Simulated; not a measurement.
# C₂H₅ClFGaO: one molecule under many settings, part 2 of 2

Gaussian basis; the settings change from run to run. Earlier steps stand in the parts before.

**6. CAM-B3LYP/STO-3G**

Set apart from the defaults: high accuracy, the search for lower states set to off.

Input file in.yaml:

```yaml
crystal:
  periodic: [false, false, false]
  atoms:
    - {symbol: C, position_ang: [0.002164, -1.260449, 0.672856]}
    - {symbol: C, position_ang: [0.998241, -0.246130, 0.161681]}
    - {symbol: O, position_ang: [0.500491, 1.082263, 0.231581]}
    - {symbol: Ga, position_ang: [-0.827547, 1.629788, -0.781549]}
    - {symbol: F, position_ang: [-1.453386, 0.571634, -2.019993]}
    - {symbol: Cl, position_ang: [-1.670770, 3.547513, -0.580974]}
    - {symbol: H, position_ang: [0.439913, -2.261980, 0.673387]}
    - {symbol: H, position_ang: [-0.887039, -1.289891, 0.035172]}
    - {symbol: H, position_ang: [-0.303065, -1.018193, 1.693114]}
    - {symbol: H, position_ang: [1.902626, -0.259058, 0.777805]}
    - {symbol: H, position_ang: [1.298374, -0.495497, -0.863069]}
basis:
  gaussian: {orbitals: STO-3G}
hamiltonian: {xc: {name: CAM-B3LYP}}
accuracy: high
scf: {lower_state_search: off}
output: {forces: true}
```

Started as:

```sh
$ dft run in.yaml --threads 2 --pin off --events-out ev --progress --plain --max-ram 22528MiB --backend cpu
```

Standard output (excerpt; [...] marks lines left out):

```text
Functional definition: CAM-B3LYP
  name "CAM-B3LYP"
  cite "Yanai, Tew & Handy, Chem. Phys. Lett. 393, 51 (2004) doi:10.1016/j.cplett.2004.06.011"
  cite "Iikura, Tsuneda, Yanai & Hirao, J. Chem. Phys. 115, 3540 (2001) doi:10.1063/1.1383587"
  cite "Becke, Phys. Rev. A 38, 3098 (1988) doi:10.1103/PhysRevA.38.3098"
  cite "Lee, Yang & Parr, Phys. Rev. B 37, 785 (1988) doi:10.1103/PhysRevB.37.785"
  cite "Vosko, Wilk & Nusair, Can. J. Phys. 58, 1200 (1980) doi:10.1139/p80-159"
[...]
  # Exact exchange under (alpha + beta erf(omega r))/r, Becke's under what is left of 1/r.
[...]
1010 factors; integrals over basis functions are off by at most 4.2e-8 eV
320 factors; integrals over basis functions are off by at most 1.1e-9 eV
[...]
Atom 2 at     0.500491     1.082263     0.231581 Å, force    -4.179609     3.251235    -2.546083 eV/Å
Atom 3 at    -0.827547     1.629788    -0.781549 Å, force     2.022710    -2.016536     0.802070 eV/Å
Atom 4 at    -1.453386     0.571634    -2.019993 Å, force     1.047976     1.945638     2.182474 eV/Å
Atom 5 at    -1.670770     3.547513    -0.580974 Å, force     0.478414    -1.309379    -0.255911 eV/Å
Atom 6 at     0.439913    -2.261980     0.673387 Å, force     0.112409    -0.168994     0.036071 eV/Å
Atom 7 at    -0.887039    -1.289891     0.035172 Å, force    -0.132198     0.051803    -0.075701 eV/Å
Atom 8 at    -0.303065    -1.018193     1.693114 Å, force    -0.081846     0.050074     0.180768 eV/Å
Atom 9 at     1.902626    -0.259058     0.777805 Å, force     0.511992    -0.160267     0.360424 eV/Å
Atom 10 at     1.298374    -0.495497    -0.863069 Å, force     0.217120    -0.333682    -0.459918 eV/Å
Dipole moment:     0.279266    -0.657663    -0.005275 e Å
Checks for a lower state left out: stability, starts, cluster_reference, orbital_swaps, neighbouring_geometries, increment
```

Wall time 4.1 s (2 threads of AMD EPYC 7R13, shared host).

Largest force 5.876 eV/Å, dipole 3.43 D.

**7. PBEsol/def2-TZVPD**

Options: multiplicity 3, restricted open-shell orbitals, high accuracy.

in.yaml, as its differences from that of step 6:

```diff
@@ -15,6 +15,5 @@
 basis:
-  gaussian: {orbitals: STO-3G}
-hamiltonian: {xc: {name: CAM-B3LYP}}
+  gaussian: {orbitals: def2-TZVPD}
+magnetization: {spin_polarized: false, initial_magnetization: 2}
+hamiltonian: {xc: {name: PBEsol}}
 accuracy: high
-scf: {lower_state_search: off}
-output: {forces: true}
```

Started as:

```sh
$ dft run in.yaml --threads 2 --pin off --events-out ev --progress --plain --max-ram 22528MiB --backend cuda --devices 0, --max-vram 18GiB
```

Standard output (excerpt; [...] marks lines left out):

```text
Functional definition: PBEsol
  name "PBEsol"
  cite "Perdew et al., Phys. Rev. Lett. 100, 136406 (2008) doi:10.1103/PhysRevLett.100.136406"
  cite "Perdew, Burke & Ernzerhof, Phys. Rev. Lett. 77, 3865 (1996) doi:10.1103/PhysRevLett.77.3865"
  parent pbesol
[...]
4772 factors; integrals over basis functions are off by at most 2.7e-8 eV
[...]
mean field -71719.27784398 eV, -2635.6348476939 hartree, gradient 1.3e-8 eV, S^2 2.000000; 12 other end points of the search recorded, 0 dependent functions left out
reference -71719.27785002 eV, -2635.6348479157 hartree; 42, 40 occupied and 257, 259 virtual orbitals, 4772 factors
Total energy: -71719.27785002 eV, -2635.6348479157 hartree
```

It took 26 s on 1 × H100 (card shared with other runs) with 2 threads of AMD EPYC 7R13, shared host; peak host memory 1.4 GiB.

**8. wB97X/STO-3G**

Set apart from the defaults: charge -1, multiplicity 2, density fitting with def2-universal-jkfit, a grid of angular degree 47.

in.yaml, as its differences from that of step 7:

```diff
@@ -15,5 +15,5 @@
 basis:
-  gaussian: {orbitals: def2-TZVPD}
-magnetization: {spin_polarized: false, initial_magnetization: 2}
-hamiltonian: {xc: {name: PBEsol}}
-accuracy: high
+  gaussian: {orbitals: STO-3G, fitting: {mean_field: def2-universal-jkfit}, final_grid: {core_spheres: 20, valence_spheres: 16, degree: 47}}
+total_charge: -1
+magnetization: {spin_polarized: true, initial_magnetization: 1}
+hamiltonian: {xc: {name: wB97X}}
```

Started as:

```sh
$ dft run in.yaml --threads 2 --pin off --events-out ev --progress --plain --max-ram 22528MiB --backend cpu
```

Standard output (excerpt; [...] marks lines left out):

```text
Functional definition: wB97X
  name "wB97X"
  cite "Chai & Head-Gordon, J. Chem. Phys. 128, 084106 (2008) doi:10.1063/1.2834918"
  cite "Becke, J. Chem. Phys. 107, 8554 (1997) doi:10.1063/1.475007"
[...]
  # The coefficients of nought are those of the uniform gas.
[...]
      + exact_x_lr(omega)
[...]
      + integral(e_c_pw_opposite_spin*poly(b97_u_opposite, 1, cos1, cos2, cos3, cos4))
788 factors; integrals over basis functions are off by at most 1.6e-2 eV
788 factors; integrals over basis functions are off by at most 3.1e-7 eV
[...]
mean field -70974.57944977 eV, -2608.2676864813 hartree, gradient 1.9e-5 eV, S^2 0.944655; 4 other end points of the search recorded, 0 dependent functions left out
reference -70974.57942960 eV, -2608.2676857400 hartree; 42, 41 occupied and 10, 11 virtual orbitals, 788 factors
Total energy: -70974.57942960 eV, -2608.2676857400 hartree
```

Wall time 9 s (2 threads of AMD EPYC 7R13, shared host).

⟨S²⟩ 0.945. The spin excess of 0.19 shows a contaminated determinant.

**9. B97M-V/def2-SVP**

in.yaml, as its differences from that of step 8:

```diff
@@ -15,5 +15,3 @@
 basis:
-  gaussian: {orbitals: STO-3G, fitting: {mean_field: def2-universal-jkfit}, final_grid: {core_spheres: 20, valence_spheres: 16, degree: 47}}
-total_charge: -1
-magnetization: {spin_polarized: true, initial_magnetization: 1}
-hamiltonian: {xc: {name: wB97X}}
+  gaussian: {orbitals: def2-SVP}
+hamiltonian: {xc: {name: B97M-V}}
```

Same command.

Standard output (excerpt; [...] marks lines left out):

```text
Functional definition: B97M-V
  name "B97M-V"
  cite "Mardirossian & Head-Gordon, J. Chem. Phys. 142, 074111 (2015) doi:10.1063/1.4907719"
  cite "Becke, J. Chem. Phys. 107, 8554 (1997) doi:10.1063/1.475007"
  cite "Vydrov & Van Voorhis, J. Chem. Phys. 133, 244103 (2010) doi:10.1063/1.3521275"
  # Of w^i u^j: cxij and so on, Table III.
[...]
  gx(w, u) = cx00 + cx01*u + cx02*u^2 + (cx10 + cx11*u)*w
  gss(w, u) = css00 + css02*u^2 + css10*w + (css32*w^3 + css42*w^4)*u^2
  gos(w, u) = cos00 + cos01*u + cos03*u^3 + cos10*w + cos32*w^3*u^2
[...]
      + integral(e_c_pw_mod_opposite_spin*gos(b97_w_opposite, b97_u_opposite)) + vv10(b, c)
1447 factors; their error is unknown
[...]
mean field -71792.41364627 eV, -2638.3225388546 hartree, gradient 3.3e-5 eV, S^2 0.000000; 0 other end points of the search recorded, 0 dependent functions left out
reference -71792.41370696 eV, -2638.3225410849 hartree; 41, 41 occupied and 90, 90 virtual orbitals, 1447 factors
Total energy: -71792.41370696 eV, -2638.3225410849 hartree
```

It took 9 s on 2 threads of AMD EPYC 7R13, shared host.

**10. r2SCANh/def2-TZVPP**

Set apart from the defaults: density fitting with cc-pVTZ-jkfit, a grid of angular degree 11.

in.yaml, as its differences from that of step 9:

```diff
@@ -15,3 +15,3 @@
 basis:
-  gaussian: {orbitals: def2-SVP}
-hamiltonian: {xc: {name: B97M-V}}
+  gaussian: {orbitals: def2-TZVPP, fitting: {mean_field: cc-pVTZ-jkfit}, final_grid: {core_spheres: 5, valence_spheres: 4, degree: 11}}
+hamiltonian: {xc: {name: r2SCANh}}
```

Started as:

```sh
$ dft run in.yaml --threads 2 --pin off --events-out ev --progress --plain --max-ram 22528MiB --backend cuda --devices 0, --max-vram 18GiB
```

Standard output (excerpt; [...] marks lines left out):

```text
Functional definition: r2SCANh
  name "r2SCANh"
  cite "Bursch, Neugebauer, Ehlert & Grimme, J. Chem. Phys. 156, 134105 (2022) doi:10.1063/5.0086040"
  cite "Furness, Kaplan, Ning, Perdew & Sun, J. Phys. Chem. Lett. 11, 8208 (2020) doi:10.1021/acs.jpclett.0c02405"
  cite "Furness, Kaplan, Ning, Perdew & Sun, J. Phys. Chem. Lett. 11, 9248 (2020) doi:10.1021/acs.jpclett.0c03077"
  parent r2scan
[...]
794 factors; integrals over basis functions are off by at most 1.4e0 eV
[...]
mean field -71821.66229968 eV, -2639.3974070420 hartree, gradient 3.5e-5 eV, S^2 0.000000; 0 other end points of the search recorded, 0 dependent functions left out
reference -71821.66231036 eV, -2639.3974074346 hartree; 41, 41 occupied and 243, 243 virtual orbitals, 794 factors
Total energy: -71821.66231036 eV, -2639.3974074346 hartree
```

Wall time 2 s (1 × H100 (card shared with other runs) with 2 threads of AMD EPYC 7R13, shared host).

**11. The runs in one table**

```tsv
level	charge	multiplicity	geometry	functions	energy (eV)	time
revPBE/def2-TZVP	0	1	relaxed	239	-71818.932	3.8 s
PBE-QIDH/ANO-RCC-VTZP	0	1	shaken	267	-72350.781	37 s
r2SCAN0/def2-TZVPP	0	1	relaxed	284	-71820.666	4.3 s
wB97M-V/def2-SVPD	1	2	relaxed	191	-71791.531	69 s
CAM-B3LYP/STO-3G	0	1	relaxed	52	-70974.758	4.1 s
PBEsol/def2-TZVPD	0	3	relaxed	299	-71719.278	26 s
wB97X/STO-3G	-1	2	relaxed	52	-70974.579	9 s
B97M-V/def2-SVP	0	1	relaxed	131	-71792.414	9 s
r2SCANh/def2-TZVPP	0	1	relaxed	284	-71821.662	2 s
```

**12. Results**

The summary covers parts 1 to 2.

| quantity | value |
| --- | --- |
| runs | 9 |
| quickest | r2SCANh/def2-TZVPP, 2 s |
| slowest | wB97M-V/def2-SVPD, 69 s |
| spread of total energies, same state and geometry | 846.9 eV |
| dipole, same state and geometry | 1.81 to 3.43 D |

In words: wB97M-V/def2-SVPD took 34 times as long as r2SCANh/def2-TZVPP. The jobs differ in tasks and options as well as level. Total energies at one charge and spin differ by 847 eV between levels, so only differences within one level mean anything. At the PBE0-D4/def2-TZVP geometry and in the same state, runs without warnings or point charges leave forces up to 5.88 eV/Å (CAM-B3LYP/STO-3G), against 29.8 eV/Å where the atoms were moved.
